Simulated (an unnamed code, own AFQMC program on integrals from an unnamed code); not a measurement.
# The sulfur atom (triplet): quantum Monte Carlo beside coupled cluster, cc-pVDZ

How near does AFQMC come to the top of the ladder for the sulfur atom (triplet)?

The runs use the unnamed code, Gaussian basis, and an in-house AFQMC program on its integrals; all values are calculated; cc-pVDZ, frozen cores.

The runs, in order: Full CI; PBE (unrestricted); r2SCAN (unrestricted); PBE0 (unrestricted); B3LYP (unrestricted); wB97M-V (unrestricted); B2PLYP (unrestricted); CCSD(T) on UHF; Full CI; Full CI (quintet); CCSDT(Q) on UHF; CCSDTQ on UHF; Phaseless AFQMC, CISD trial on UHF; Phaseless AFQMC, single-determinant trial on UHF; Free-projection AFQMC, CISD trial on UHF.

## Step 1: The atom

A free atom, in its lowest state of this spin that the program finds.

1 atom, charge 0, spin multiplicity 3.

## Step 2: Full CI

The input, in.yaml:

```yaml
crystal:
  periodic: [false, false, false]
  atoms:
    - {symbol: S, position_ang: [0.000000, 0.000000, 0.000000]}
basis:
  gaussian: {orbitals: cc-pVDZ}
magnetization: {spin_polarized: false, initial_magnetization: 2}
correlation: {method: fci, electrons: outside_noble_gas}
```

Command:

```sh
$ dft run in.yaml --threads 1 --pin off --events-out ev --progress --plain --max-ram 24576MiB --backend cuda --devices 0, --max-vram 18GiB
```

Log:

```text
Functional definition: HF
  name "HF"
  cite "Fock, Z. Phys. 61, 126 (1930) doi:10.1007/BF01340294"
  parent pbe
  exchange = exact_x
  correlation = 0
129 factors; integrals over basis functions are off by at most 2.7e-8 eV
mean field evaluation 1: about -10816.2093 eV, gradient 4.2e0 eV
mean field evaluation 2: about -10816.2093 eV, gradient 4.2e0 eV
mean field evaluation 4: about -10816.3292 eV, gradient 2.1e-1 eV
mean field evaluation 8: about -10816.3312 eV, gradient 1.8e-6 eV
mean field evaluation 16: about -10816.3312 eV, gradient 3.0e-2 eV
mean field evaluation 32: about -10816.3293 eV, gradient 1.0e-1 eV
mean field -10816.33119242 eV, -397.4928397488 hartree, gradient 2.6e-6 eV, S^2 2.000000; 3 other end points of the search recorded, 0 dependent functions left out
5 core orbitals not correlated: weight in the atoms' cores, before any rotation towards them, 1.000 or more for the frozen orbitals, at most 0.000 for the correlated occupied ones
reference -10816.33119242 eV, -397.4928397488 hartree; 4, 2 occupied and 9, 11 virtual orbitals, 129 factors
state -10819.27204881 eV, -397.6009142278 hartree
Total energy: -10819.27204881 eV, -397.6009142278 hartree
```

Wall time 3.8 s (1 × NVIDIA H100 80GB HBM3 with 1 thread of AMD EPYC 7R13 (Zen 3), shared host).

From the report: 10,212 determinants, symmetry B3g.

## Step 3: PBE (unrestricted)

The input, in.yaml:

```yaml
crystal:
  periodic: [false, false, false]
  atoms:
    - {symbol: S, position_ang: [0.000000, 0.000000, 0.000000]}
basis:
  gaussian: {orbitals: cc-pVDZ}
magnetization: {spin_polarized: true, initial_magnetization: 2}
hamiltonian: {xc: {name: PBE}}
output: {orbitals: {seedname: orbitals}}
```

Command:

```sh
$ dft run in.yaml --threads 1 --pin off --events-out ev --progress --plain --max-ram 8192MiB --backend cpu
```

Log:

```text
Functional definition: PBE
  name "PBE"
  cite "Perdew, Burke & Ernzerhof, Phys. Rev. Lett. 77, 3865 (1996) doi:10.1103/PhysRevLett.77.3865"
  parent pbe
  parameter kappa = 0.804
  parameter beta = 0.06672455060314922
  exchange = pbe_x(kappa = kappa, mu = beta*pi^2/3)
  correlation = pbe_c(beta = beta)
103 factors; integrals over basis functions are off by at most 3.5e-5 eV
mean field evaluation 1: about -10828.1386 eV, gradient 3.7e0 eV
mean field evaluation 2: about -10828.2148 eV, gradient 2.0e0 eV
mean field evaluation 4: about -10828.2391 eV, gradient 2.4e-1 eV
mean field evaluation 8: about -10828.2389 eV, gradient 1.6e-3 eV
mean field evaluation 16: about -10828.2389 eV, gradient 2.6e-4 eV
mean field -10828.23890541 eV, -397.9304401300 hartree, gradient 6.9e-5 eV, S^2 2.002170; 2 other end points of the search recorded, 0 dependent functions left out
reference -10828.23892453 eV, -397.9304408324 hartree; 9, 7 occupied and 9, 11 virtual orbitals, 103 factors
Total energy: -10828.23892453 eV, -397.9304408324 hartree
```

Wall time 0.36 s (1 thread of AMD EPYC 7R13 (Zen 3), shared host).

From the report: ⟨S²⟩ of the determinant 2.002 (pure triplet: 2.00).

## Step 4: r2SCAN (unrestricted)

in.yaml: that of step 3 with these lines changed.

```diff
@@ -7,3 +7,2 @@
 magnetization: {spin_polarized: true, initial_magnetization: 2}
-hamiltonian: {xc: {name: PBE}}
-output: {orbitals: {seedname: orbitals}}
+hamiltonian: {xc: {name: r2SCAN}}
```

Launched as before.

Log:

```text
Functional definition: r2SCAN
  name "r2SCAN"
  cite "Furness, Kaplan, Ning, Perdew & Sun, J. Phys. Chem. Lett. 11, 8208 (2020) doi:10.1021/acs.jpclett.0c02405"
  cite "Furness, Kaplan, Ning, Perdew & Sun, J. Phys. Chem. Lett. 11, 9248 (2020) doi:10.1021/acs.jpclett.0c03077"
  parent r2scan
  parameter k0 = 0.174
  parameter k1 = 0.065
  parameter a1 = 4.9479
  exchange = r2scan_x(k0 = k0, k1 = k1, a1 = a1)
  correlation = r2scan_c
103 factors; integrals over basis functions are off by at most 3.5e-5 eV
mean field evaluation 1: about -10832.1402 eV, gradient 3.4e0 eV
mean field evaluation 2: about -10832.2225 eV, gradient 1.3e0 eV
mean field evaluation 4: about -10832.2292 eV, gradient 3.4e-1 eV
mean field evaluation 8: about -10832.2300 eV, gradient 3.3e-4 eV
mean field evaluation 16: about -10832.2300 eV, gradient 5.3e-5 eV
mean field evaluation 32: about -10832.2300 eV, gradient 8.2e-2 eV
mean field -10832.23005082 eV, -398.0771120183 hartree, gradient 1.1e-5 eV, S^2 2.004014; 4 other end points of the search recorded, 0 dependent functions left out
reference -10832.23005574 eV, -398.0771121992 hartree; 9, 7 occupied and 9, 11 virtual orbitals, 103 factors
Total energy: -10832.23005574 eV, -398.0771121992 hartree
```

Run time: 1.1 s. Hardware: 1 thread of AMD EPYC 7R13 (Zen 3), shared host.

From the report: ⟨S²⟩ of the determinant 2.004 (pure triplet: 2.00).

## Step 5: PBE0 (unrestricted)

in.yaml: that of step 4 with these lines changed.

```diff
@@ -7,2 +7,3 @@
 magnetization: {spin_polarized: true, initial_magnetization: 2}
-hamiltonian: {xc: {name: r2SCAN}}
+hamiltonian: {xc: {name: PBE0}}
+output: {orbitals: {seedname: orbitals}}
```

The command is unchanged.

Log:

```text
Functional definition: PBE0
  name "PBE0"
  cite "Adamo & Barone, J. Chem. Phys. 110, 6158 (1999) doi:10.1063/1.478522"
  cite "Perdew, Burke & Ernzerhof, Phys. Rev. Lett. 77, 3865 (1996) doi:10.1103/PhysRevLett.77.3865"
  parent pbe
  parameter a = 0.25
  parameter kappa = 0.804
  parameter beta = 0.06672455060314922
  exchange = (1 - a)*pbe_x(kappa = kappa, mu = beta*pi^2/3) + a*exact_x
  correlation = pbe_c(beta = beta)
103 factors; integrals over basis functions are off by at most 3.5e-5 eV
mean field evaluation 1: about -10829.1810 eV, gradient 3.0e0 eV
mean field evaluation 2: about -10829.2460 eV, gradient 8.5e-1 eV
mean field evaluation 4: about -10829.2521 eV, gradient 2.4e-1 eV
mean field evaluation 8: about -10829.2525 eV, gradient 5.6e-4 eV
mean field -10829.25245523 eV, -397.9676873986 hartree, gradient 1.1e-5 eV, S^2 2.002895; 0 other end points of the search recorded, 0 dependent functions left out
reference -10829.25246956 eV, -397.9676879253 hartree; 9, 7 occupied and 9, 11 virtual orbitals, 103 factors
Total energy: -10829.25246956 eV, -397.9676879253 hartree
```

Run time: 0.27 s. Hardware: 1 thread of AMD EPYC 7R13 (Zen 3), shared host.

From the report: ⟨S²⟩ of the determinant 2.003 (pure triplet: 2.00).

## Step 6: B3LYP (unrestricted)

in.yaml: that of step 5 with these lines changed.

```diff
@@ -7,3 +7,2 @@
 magnetization: {spin_polarized: true, initial_magnetization: 2}
-hamiltonian: {xc: {name: PBE0}}
-output: {orbitals: {seedname: orbitals}}
+hamiltonian: {xc: {name: B3LYP}}
```

Same command.

Log:

```text
Functional definition: B3LYP
  name "B3LYP"
  cite "Stephens, Devlin, Chabalowski & Frisch, J. Phys. Chem. 98, 11623 (1994) doi:10.1021/j100096a001"
  cite "Becke, Phys. Rev. A 38, 3098 (1988) doi:10.1103/PhysRevA.38.3098"
  cite "Lee, Yang & Parr, Phys. Rev. B 37, 785 (1988) doi:10.1103/PhysRevB.37.785"
  cite "Vosko, Wilk & Nusair, Can. J. Phys. 58, 1200 (1980) doi:10.1139/p80-159"
  parameter a0 = 0.2
  parameter ax = 0.72
  parameter ac = 0.81
  exchange = (1 - a0 - ax)*slater_x + ax*b88_x + a0*exact_x
  correlation = (1 - ac)*vwn_rpa_c + ac*lyp_c
103 factors; integrals over basis functions are off by at most 3.5e-5 eV
mean field evaluation 1: about -10833.4629 eV, gradient 3.1e0 eV
mean field evaluation 2: about -10833.5244 eV, gradient 1.2e0 eV
mean field evaluation 4: about -10833.5349 eV, gradient 2.3e-1 eV
mean field evaluation 8: about -10833.5352 eV, gradient 4.5e-4 eV
mean field -10833.53521142 eV, -398.1250757858 hartree, gradient 1.0e-5 eV, S^2 2.002232; 0 other end points of the search recorded, 0 dependent functions left out
reference -10833.53534990 eV, -398.1250808748 hartree; 9, 7 occupied and 9, 11 virtual orbitals, 103 factors
Total energy: -10833.53534990 eV, -398.1250808748 hartree
```

It took 0.28 s on 1 thread of AMD EPYC 7R13 (Zen 3), shared host.

From the report: ⟨S²⟩ of the determinant 2.002 (pure triplet: 2.00).

## Step 7: wB97M-V (unrestricted)

in.yaml: that of step 6 with these lines changed.

```diff
@@ -7,2 +7,3 @@
 magnetization: {spin_polarized: true, initial_magnetization: 2}
-hamiltonian: {xc: {name: B3LYP}}
+hamiltonian: {xc: {name: wB97M-V}}
+output: {orbitals: {seedname: orbitals}}
```

The command is unchanged.

Log:

```text
Functional definition: wB97M-V
  name "wB97M-V"
  cite "Mardirossian & Head-Gordon, J. Chem. Phys. 144, 214110 (2016) doi:10.1063/1.4952647"
  cite "Becke, J. Chem. Phys. 107, 8554 (1997) doi:10.1063/1.475007"
  cite "Vydrov & Van Voorhis, J. Chem. Phys. 133, 244103 (2010) doi:10.1063/1.3521275"
  # Of w^i u^j: cxij and so on, Table III.
  parameter omega = 0.3/bohr
  parameter cx = 0.15
  parameter cx01 = 1.007
  parameter cx10 = 0.259
  parameter css00 = 0.443
  parameter css04 = -1.437
  parameter css10 = -4.535
  parameter css20 = -3.390
  parameter css43 = 4.278
  parameter cos00 = 1.000
  parameter cos10 = 1.358
  parameter cos20 = 2.924
  parameter cos21 = -8.812
  parameter cos60 = -1.390
  parameter cos61 = 9.142
  parameter b = 6.0
  parameter c = 0.01
  gx(w, u) = 1 - cx + cx01*u + cx10*w
  gss(w, u) = css00 + css04*u^4 + css10*w + css20*w^2 + css43*w^4*u^3
  gos(w, u) = cos00 + cos10*w + (cos20 + cos21*u)*w^2 + (cos60 + cos61*u)*w^6
  exchange = spin_sum(e_x_unif_sr(omega)*gx(b97_w, b97_u_x)) + cx*exact_x_sr(omega) + exact_x_lr(omega)
  correlation = spin_sum(e_c_pw_mod_same_spin*gss(b97_w, b97_u_same))
      + integral(e_c_pw_mod_opposite_spin*gos(b97_w_opposite, b97_u_opposite)) + vv10(b, c)
103 factors; integrals over basis functions are off by at most 3.5e-5 eV
35 factors; integrals over basis functions are off by at most 1.1e-4 eV
mean field evaluation 1: about -10832.3944 eV, gradient 2.1e0 eV
mean field evaluation 2: about -10832.4263 eV, gradient 4.5e-1 eV
mean field evaluation 4: about -10832.4268 eV, gradient 4.5e-1 eV
mean field evaluation 8: about -10832.4287 eV, gradient 2.4e-3 eV
mean field -10832.42870485 eV, -398.0844124195 hartree, gradient 3.5e-6 eV, S^2 2.001660; 0 other end points of the search recorded, 0 dependent functions left out
reference -10832.42872346 eV, -398.0844131032 hartree; 9, 7 occupied and 9, 11 virtual orbitals, 103 factors
Total energy: -10832.42872346 eV, -398.0844131032 hartree
```

Wall time 0.76 s (1 thread of AMD EPYC 7R13 (Zen 3), shared host).

From the report: ⟨S²⟩ of the determinant 2.002 (pure triplet: 2.00).

## Step 8: B2PLYP (unrestricted)

The input, in.yaml:

```yaml
crystal:
  periodic: [false, false, false]
  atoms:
    - {symbol: S, position_ang: [0.000000, 0.000000, 0.000000]}
basis:
  gaussian: {orbitals: cc-pVDZ}
magnetization: {spin_polarized: true, initial_magnetization: 2}
hamiltonian: {xc: {name: B2PLYP}}
correlation: {electrons: outside_noble_gas}
```

Launched as before.

Log:

```text
Functional definition: B2PLYP
  name "B2PLYP"
  cite "Grimme, J. Chem. Phys. 124, 034108 (2006) doi:10.1063/1.2148954"
  cite "Becke, Phys. Rev. A 38, 3098 (1988) doi:10.1103/PhysRevA.38.3098"
  cite "Lee, Yang & Parr, Phys. Rev. B 37, 785 (1988) doi:10.1103/PhysRevB.37.785"
  parameter a = 0.53
  parameter c = 0.27
  exchange = (1 - a)*b88_x + a*exact_x
  correlation = (1 - c)*lyp_c + c*(mp2_os + mp2_ss)
103 factors; integrals over basis functions are off by at most 3.5e-5 eV
mean field evaluation 1: about -10828.5867 eV, gradient 3.0e0 eV
mean field evaluation 2: about -10828.5918 eV, gradient 2.9e0 eV
mean field evaluation 4: about -10828.6645 eV, gradient 1.1e-1 eV
mean field evaluation 8: about -10828.6648 eV, gradient 7.0e-4 eV
mean field -10828.66483378 eV, -397.9460927087 hartree, gradient 8.7e-6 eV, S^2 2.003658; 0 other end points of the search recorded, 0 dependent functions left out
5 core orbitals not correlated: weight in the atoms' cores, before any rotation towards them, 1.000 or more for the frozen orbitals, at most 0.000 for the correlated occupied ones
reference -10828.66492161 eV, -397.9460959363 hartree; 4, 2 occupied and 9, 11 virtual orbitals, 103 factors
second order -2.81637653 eV of doubles, -0.00000000 eV of singles
Total energy: -10829.42534327 eV, -397.9740409170 hartree
```

It took 0.27 s on 1 thread of AMD EPYC 7R13 (Zen 3), shared host.

From the report: ⟨S²⟩ of the determinant 2.004 (pure triplet: 2.00).

## Step 9: CCSD(T) on UHF

The input, in.yaml:

```yaml
crystal:
  periodic: [false, false, false]
  atoms:
    - {symbol: S, position_ang: [0.000000, 0.000000, 0.000000]}
basis:
  gaussian: {orbitals: cc-pVDZ}
magnetization: {spin_polarized: true, initial_magnetization: 2}
correlation: {method: ccsd_t, electrons: outside_noble_gas, hamiltonian_folder: ham}
```

Command:

```sh
$ dft run in.yaml --threads 1 --pin off --events-out ev --progress --plain --max-ram 24576MiB --backend cuda --devices 0, --max-vram 18GiB
```

Log:

```text
Functional definition: HF
  name "HF"
  cite "Fock, Z. Phys. 61, 126 (1930) doi:10.1007/BF01340294"
  parent pbe
  exchange = exact_x
  correlation = 0
103 factors; integrals over basis functions are off by at most 3.5e-5 eV
mean field evaluation 1: about -10816.2573 eV, gradient 4.4e0 eV
mean field evaluation 2: about -10816.2635 eV, gradient 4.4e0 eV
mean field evaluation 4: about -10816.4367 eV, gradient 3.7e-1 eV
mean field evaluation 8: about -10816.4390 eV, gradient 3.5e-3 eV
mean field evaluation 16: about -10816.4375 eV, gradient 3.7e-1 eV
mean field evaluation 32: about -10816.4390 eV, gradient 1.7e-4 eV
mean field evaluation 64: about -10816.4390 eV, gradient 2.5e-3 eV
mean field -10816.43899837 eV, -397.4968015445 hartree, gradient 7.1e-6 eV, S^2 2.006916; 4 other end points of the search recorded, 0 dependent functions left out
5 core orbitals not correlated: weight in the atoms' cores, before any rotation towards them, 1.000 or more for the frozen orbitals, at most 0.000 for the correlated occupied ones
reference -10816.43899837 eV, -397.4968015445 hartree; 4, 2 occupied and 9, 11 virtual orbitals, 103 factors
second order -2.28035346 eV of doubles, -0.00000000 eV of singles
cycle   1  -2.67429675 eV  change   -3.9e-1 eV  update   3.9e-2
cycle   2  -2.78640100 eV  change   -1.1e-1 eV  update   1.2e-2
cycle   3  -2.79188816 eV  change   -5.5e-3 eV  update   2.2e-3
cycle   4  -2.79236317 eV  change   -4.8e-4 eV  update   3.2e-4
cycle   5  -2.79224376 eV  change    1.2e-4 eV  update   6.7e-5
cycle   6  -2.79228841 eV  change   -4.5e-5 eV  update   1.7e-5
cycle   7  -2.79227161 eV  change    1.7e-5 eV  update   3.1e-6
cycle   8  -2.79227640 eV  change   -4.8e-6 eV  update   5.1e-7
perturbative correction -0.03092231 eV, -0.0011363738 hartree
Total energy: -10819.26219708 eV, -397.6005521835 hartree
```

Wall time 7 s (1 × NVIDIA H100 80GB HBM3 with 1 thread of AMD EPYC 7R13 (Zen 3), shared host).

From the report: ⟨S²⟩ of the determinant 2.007 (pure triplet: 2.00); correlation -2.8232 eV; T1 0.007; largest double amplitude 0.05.

This run also writes the integrals to the folder ham.

## Step 10: Full CI

The input, in.yaml:

```yaml
hamiltonian:
  integrals:
    folder: ../ham
correlation: {method: fci}
```

Launched as before.

Log:

```text
Functional definition: HF
  name "HF"
  cite "Fock, Z. Phys. 61, 126 (1930) doi:10.1007/BF01340294"
  parent pbe
  exchange = exact_x
  correlation = 0
reference -10816.43899837 eV, -397.4968015445 hartree; 4, 2 occupied and 9, 11 virtual orbitals, 103 factors
state -10819.27264682 eV, -397.6009362043 hartree
Total energy: -10819.27264682 eV, -397.6009362043 hartree
```

Wall time 3.5 s (1 × NVIDIA H100 80GB HBM3 with 1 thread of AMD EPYC 7R13 (Zen 3), shared host).

From the report: 6,993 determinants.

## Step 11: Full CI (quintet)

The input, in.yaml:

```yaml
crystal:
  periodic: [false, false, false]
  atoms:
    - {symbol: S, position_ang: [0.000000, 0.000000, 0.000000]}
basis:
  gaussian: {orbitals: cc-pVDZ}
magnetization: {spin_polarized: false, initial_magnetization: 4}
correlation: {method: fci, electrons: outside_noble_gas}
```

Same command.

Log:

```text
Functional definition: HF
  name "HF"
  cite "Fock, Z. Phys. 61, 126 (1930) doi:10.1007/BF01340294"
  parent pbe
  exchange = exact_x
  correlation = 0
129 factors; integrals over basis functions are off by at most 2.7e-8 eV
mean field evaluation 1: about -10799.1255 eV, gradient 5.9e0 eV
mean field evaluation 2: about -10799.7478 eV, gradient 5.0e0 eV
mean field evaluation 4: about -10799.9828 eV, gradient 2.2e-1 eV
mean field evaluation 8: about -10799.9882 eV, gradient 1.7e-6 eV
mean field evaluation 16: about -10800.0331 eV, gradient 3.2e-1 eV
mean field evaluation 32: about -10799.9882 eV, gradient 8.1e-3 eV
mean field evaluation 64: about -10800.0492 eV, gradient 5.2e-1 eV
mean field evaluation 96: about -10799.0923 eV, gradient 2.5e-6 eV
mean field -10800.06794620 eV, -396.8951764739 hartree, gradient 1.2e-6 eV, S^2 6.000000; 9 other end points of the search recorded, 0 dependent functions left out
mean field evaluation 128: about -10800.0675 eV, gradient 5.7e-1 eV
mean field evaluation 160: about -10800.0296 eV, gradient 1.4e0 eV
mean field evaluation 192: about -10799.1161 eV, gradient 1.2e-4 eV
determinant -10799.98824329 eV, -396.8922474461 hartree, with singles and doubles -10803.07910609 eV, -397.0058345586 hartree
determinant -10799.09234871 eV, -396.8593239273 hartree, with singles and doubles -10801.76632564 eV, -396.9575907670 hartree
5 core orbitals not correlated: weight in the atoms' cores, before any rotation towards them, 1.000 or more for the frozen orbitals, at most 0.000 for the correlated occupied ones
reference -10799.98824329 eV, -396.8922474461 hartree; 5, 1 occupied and 8, 12 virtual orbitals, 129 factors
state -10803.16378943 eV, -397.0089466141 hartree
Total energy: -10803.16378943 eV, -397.0089466141 hartree
```

Wall time 7.5 s (1 × NVIDIA H100 80GB HBM3 with 1 thread of AMD EPYC 7R13 (Zen 3), shared host).

From the report: 2,112 determinants, symmetry Au.

## Step 12: CCSDT(Q) on UHF

The input, in.yaml:

```yaml
crystal:
  periodic: [false, false, false]
  atoms:
    - {symbol: S, position_ang: [0.000000, 0.000000, 0.000000]}
basis:
  gaussian: {orbitals: cc-pVDZ}
magnetization: {spin_polarized: true, initial_magnetization: 2}
correlation: {method: ccsdt_q, electrons: outside_noble_gas}
```

The command is unchanged.

Log:

```text
Functional definition: HF
  name "HF"
  cite "Fock, Z. Phys. 61, 126 (1930) doi:10.1007/BF01340294"
  parent pbe
  exchange = exact_x
  correlation = 0
129 factors; integrals over basis functions are off by at most 2.7e-8 eV
mean field evaluation 1: about -10816.2573 eV, gradient 4.4e0 eV
mean field evaluation 2: about -10816.2635 eV, gradient 4.4e0 eV
mean field evaluation 4: about -10816.4367 eV, gradient 3.7e-1 eV
mean field evaluation 8: about -10816.4390 eV, gradient 3.5e-3 eV
mean field evaluation 16: about -10816.4375 eV, gradient 3.7e-1 eV
mean field evaluation 32: about -10816.4390 eV, gradient 1.7e-4 eV
mean field evaluation 64: about -10816.4390 eV, gradient 2.5e-3 eV
mean field -10816.43899819 eV, -397.4968015378 hartree, gradient 7.1e-6 eV, S^2 2.006916; 4 other end points of the search recorded, 0 dependent functions left out
5 core orbitals not correlated: weight in the atoms' cores, before any rotation towards them, 1.000 or more for the frozen orbitals, at most 0.000 for the correlated occupied ones
reference -10816.43899819 eV, -397.4968015378 hartree; 4, 2 occupied and 9, 11 virtual orbitals, 129 factors
second order -2.28036578 eV of doubles, -0.00000000 eV of singles
cycle   1  -2.67430830 eV  change   -3.9e-1 eV  update   4.1e-2
cycle   2  -2.81988354 eV  change   -1.5e-1 eV  update   1.4e-2
cycle   3  -2.83041065 eV  change   -1.1e-2 eV  update   2.8e-3
cycle   4  -2.83004806 eV  change    3.6e-4 eV  update   6.1e-4
cycle   5  -2.83017957 eV  change   -1.3e-4 eV  update   1.6e-4
cycle   6  -2.83025792 eV  change   -7.8e-5 eV  update   4.4e-5
cycle   7  -2.83023567 eV  change    2.2e-5 eV  update   1.1e-5
cycle   8  -2.83023446 eV  change    1.2e-6 eV  update   2.6e-6
cycle   9  -2.83023402 eV  change    4.4e-7 eV  update   6.4e-7
perturbative correction -0.00276256 eV, -0.0001015221 hartree
Total energy: -10819.27199477 eV, -397.6009122419 hartree
```

It took 7 s on 1 × NVIDIA H100 80GB HBM3 with 1 thread of AMD EPYC 7R13 (Zen 3), shared host.

From the report: ⟨S²⟩ of the determinant 2.007 (pure triplet: 2.00); correlation -2.8330 eV; T1 0.007; largest double amplitude 0.05.

[end of part 1 of 2]
